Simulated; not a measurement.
# CH₂AlBClF: inputs that go wrong

3 inputs were typed for CH₂AlBClF. Each is run as it stands; the log then has to tell whether the result can be used.

The runs use an electronic-structure code, Gaussian basis; the settings change from run to run.

**1. The geometry**

The structure was relaxed beforehand with PBE0-D4 in a triple-zeta def2 set.

7 atoms, charge 0, spin multiplicity 1.

Atoms are counted from 1 here; the program's logs count them from 0.

Bond lengths: F1–C2 1.316 Å, C2–B4 1.351 Å, C2–Al5 1.998 Å, Cl3–Al5 2.091 Å, B4–Al5 2.426 Å, B4–H6 1.173 Å, Al5–H7 1.571 Å. Angles: F1–C2–B4 151.0°, F1–C2–Al5 118.2°, B4–C2–Al5 90.8°, C2–B4–Al5 55.4°, C2–B4–H6 164.4°, Al5–B4–H6 109.0°, C2–Al5–Cl3 111.1°, C2–Al5–B4 33.8°, C2–Al5–H7 127.9°, Cl3–Al5–B4 145.0°, Cl3–Al5–H7 121.0°, B4–Al5–H7 94.1°.

**2. Try 1**

Input file in.yaml:

```yaml
crystal:
  periodic: [false, false, false]
  atoms:
    - {symbol: F, position_ang: [-1.452141, -1.663185, 0.063506]}
    - {symbol: C, position_ang: [-0.949180, -0.460170, 0.242163]}
    - {symbol: Cl, position_ang: [1.734099, -1.810998, -1.289983]}
    - {symbol: B, position_ang: [-1.054205, 0.809841, 0.689480]}
    - {symbol: Al, position_ang: [0.907501, -0.106975, -0.404882]}
    - {symbol: H, position_ang: [-0.849277, 1.932230, 0.963825]}
    - {symbol: H, position_ang: [1.724504, 1.231157, -0.309810]}
basis:
  gaussian: {orbitals: def2-SVPD}
hamiltonian: {xc: {name: PBE0}, dispersion: d4}
```

Command:

```sh
$ dft run in.yaml --threads 2 --pin off --events-out ev --progress --plain --max-ram 4352MiB
```

Standard output:

```text
Functional definition: PBE0
  name "PBE0"
  cite "Adamo & Barone, J. Chem. Phys. 110, 6158 (1999) doi:10.1063/1.478522"
  cite "Perdew, Burke & Ernzerhof, Phys. Rev. Lett. 77, 3865 (1996) doi:10.1103/PhysRevLett.77.3865"
  parent pbe
  parameter a = 0.25
  parameter kappa = 0.804
  parameter beta = 0.06672455060314922
  exchange = (1 - a)*pbe_x(kappa = kappa, mu = beta*pi^2/3) + a*exact_x
  correlation = pbe_c(beta = beta)
1172 factors; their error is unknown
mean field evaluation 1: about -23557.5804 eV, gradient 3.4e1 eV
mean field evaluation 2: about -23555.9195 eV, gradient 4.0e1 eV
mean field evaluation 4: about -23560.5428 eV, gradient 2.9e0 eV
mean field evaluation 8: about -23560.5683 eV, gradient 6.8e-2 eV
mean field evaluation 16: about -23560.7191 eV, gradient 7.3e-5 eV
mean field -23560.71906977 eV, -865.8404557849 hartree, gradient 7.3e-5 eV, S^2 0.000000; 0 other end points of the search recorded, 0 dependent functions left out
reference -23560.71911070 eV, -865.8404572891 hartree; 26, 26 occupied and 104, 104 virtual orbitals, 1172 factors
Total energy: -23560.85423034 eV, -865.8454228444 hartree
```

It took 2.5 s on 2 threads of Arm Neoverse V1, shared host.

The program accepted this input and the run converged.

**3. Try 2**

Input file in.yaml:

```yaml
crystal:
  periodic: [false, false, false]
  atoms:
    - {symbol: F, position_ang: [-1.427301, -1.659889, 0.209050]}
    - {symbol: C, position_ang: [-0.981860, -0.303661, 0.276629]}
    - {symbol: Cl, position_ang: [1.691343, -1.794662, -1.410077]}
    - {symbol: B, position_ang: [-0.971375, 0.624188, 0.598295]}
    - {symbol: Al, position_ang: [0.936887, 0.010255, -0.346358]}
    - {symbol: H, position_ang: [-0.730705, 1.851939, 0.926465]}
    - {symbol: H, position_ang: [1.575847, 1.311902, -0.302876]}
basis:
  gaussian: {orbitals: aug-pcseg-2}
hamiltonian: {xc: {name: revPBE}, dispersion: d3bjatm}
relax: {f_tol: 0.0001, max_steps: 2}
```

Launched as before.

Standard output:

```text
Functional definition: revPBE
  name "revPBE"
  cite "Zhang & Yang, Phys. Rev. Lett. 80, 890 (1998) doi:10.1103/PhysRevLett.80.890"
  cite "Perdew, Burke & Ernzerhof, Phys. Rev. Lett. 77, 3865 (1996) doi:10.1103/PhysRevLett.77.3865"
  parameter kappa = 1.245
  parameter beta = 0.06672455060314922
  exchange = pbe_x(kappa = kappa, mu = beta*pi^2/3)
  correlation = pbe_c(beta = beta)
1348 factors; their error is unknown
mean field evaluation 1: about -23552.1132 eV, gradient 9.3e1 eV
mean field evaluation 2: about -23408.2104 eV, gradient 1.7e2 eV
mean field evaluation 4: about -23568.1785 eV, gradient 3.7e1 eV
mean field evaluation 8: about -23571.2713 eV, gradient 1.1e0 eV
mean field evaluation 16: about -23571.2257 eV, gradient 3.4e-3 eV
mean field -23571.22572843 eV, -866.2265683691 hartree, gradient 4.5e-5 eV, S^2 0.000000; 0 other end points of the search recorded, 0 dependent functions left out
the calculation of the forces begins
reference -23571.22581252 eV, -866.2265714596 hartree; 26, 26 occupied and 258, 258 virtual orbitals, 1348 factors
relax step   1: F+E_penalty+E_count = -23571.57929602 eV  Δ(F+E_penalty+E_count) = +0.000e0 eV  max|allowed force component| = 5.706e1 eV/Å  Δτ_max = 0.0000 Å  (37 SCF iters, accepted)
these checks for a lower state are left out or cut short: starts, cluster_reference, orbital_swaps, neighbouring_geometries, increment
1348 factors; their error is unknown
mean field -23579.34540960 eV, -866.5249611485 hartree, gradient 1.1e-5 eV, S^2 0.000000; 0 other end points of the search recorded, 0 dependent functions left out
the calculation of the forces begins
reference -23579.34549009 eV, -866.5249641066 hartree; 26, 26 occupied and 258, 258 virtual orbitals, 1348 factors
relax step   2: F+E_penalty+E_count = -23579.69919833 eV  Δ(F+E_penalty+E_count) = -8.120e0 eV  max|allowed force component| = 3.307e0 eV/Å  Δτ_max = 0.1733 Å  (40 SCF iters, accepted)
Error: geometry relaxation did not converge after 2 steps: max|allowed force component| = 3.31e0 eV/Å (threshold 1.0e-4). Raise `relax.max_steps` over both its present limit and 2, loosen `relax.f_tol`, or start from a geometry closer to equilibrium. Where this run's directory can be resumed (`checkpoint.write`), a resume goes on for up to `relax.max_steps` more
```

Run time: 17 s. Hardware: 2 threads of Arm Neoverse V1, shared host; peak memory 0.43 GiB.

**Diagnosis.** It stopped unconverged. The relaxation is allowed too few steps for its threshold. The start was also shaken off the relaxed geometry, so there is far to go. Fix: raise relax.max_steps.

**4. Try 3**

Input file in.yaml:

```yaml
crystal:
  periodic: [false, false, false]
  atoms:
    - {symbol: F, position_ang: [-1.452141, -1.663185, 0.063506]}
    - {symbol: C, position_ang: [-0.949180, -0.460170, 0.242163]}
    - {symbol: Cl, position_ang: [1.734099, -1.810998, -1.289983]}
    - {symbol: B, position_ang: [-1.054205, 0.809841, 0.689480]}
    - {symbol: Al, position_ang: [0.907501, -0.106975, -0.404882]}
    - {symbol: H, position_ang: [-0.849277, 1.932230, 0.963825]}
    - {symbol: H, position_ang: [1.724504, 1.231157, -0.309810]}
basis:
  gaussian: {orbitals: pcseg-2, nuclear_model: gaussian}
hamiltonian: {xc: {name: PBE0}, dispersion: d2}
output: {forces: true}
```

The command is unchanged.

Standard output:

```text
Error: YAML parse error: error: line 13 column 45: hamiltonian.dispersion: `d2` is not `none`, `rvv10`, `d3bj`, `d3bjatm`, `d4` or a map `{method: …, s8: …, a1: …, a2_bohr: …}` (numbers without units, a2 in bohr) or `{method: …, functional: …}`
  --> <input>:13:45
   |
11 | basis:
12 |   gaussian: {orbitals: pcseg-2, nuclear_model: gaussian}
13 | hamiltonian: {xc: {name: PBE0}, dispersion: d2}
   |                                             ^ hamiltonian.dispersion: `d2` is not `none`, `rvv10`, `d3bj`, `d3bjatm`, `d4` or a map `{method: …, s8: …, a1: …, a2_bohr: …}` (numbers without units, a2 in bohr) or `{method: …, functional: …}`
14 | output: {forces: true}
   |
```

Run time: 0.05 s. Hardware: 2 threads of Arm Neoverse V1, shared host.

Diagnosis: Refused before any calculation. d2 isn't among the dispersion terms that the program offers. To mend it, name d3bj, d3bjatm, d4 or rvv10, or leave the key out.

**5. Summary**

| try | level | ended | cause | time |
| --- | --- | --- | --- | --- |
| 1 | PBE0/def2-SVPD | converged |  | 2.5 s |
| 2 | revPBE/aug-pcseg-2 | not converged | the relaxation is allowed too few steps for its threshold | 17 s |
| 3 | PBE0/pcseg-2 | refused | d2 isn't among the dispersion terms that the program offers | 0.05 s |

1 converged, 1 not converged, 1 refused. A refusal costs next to no computing time.
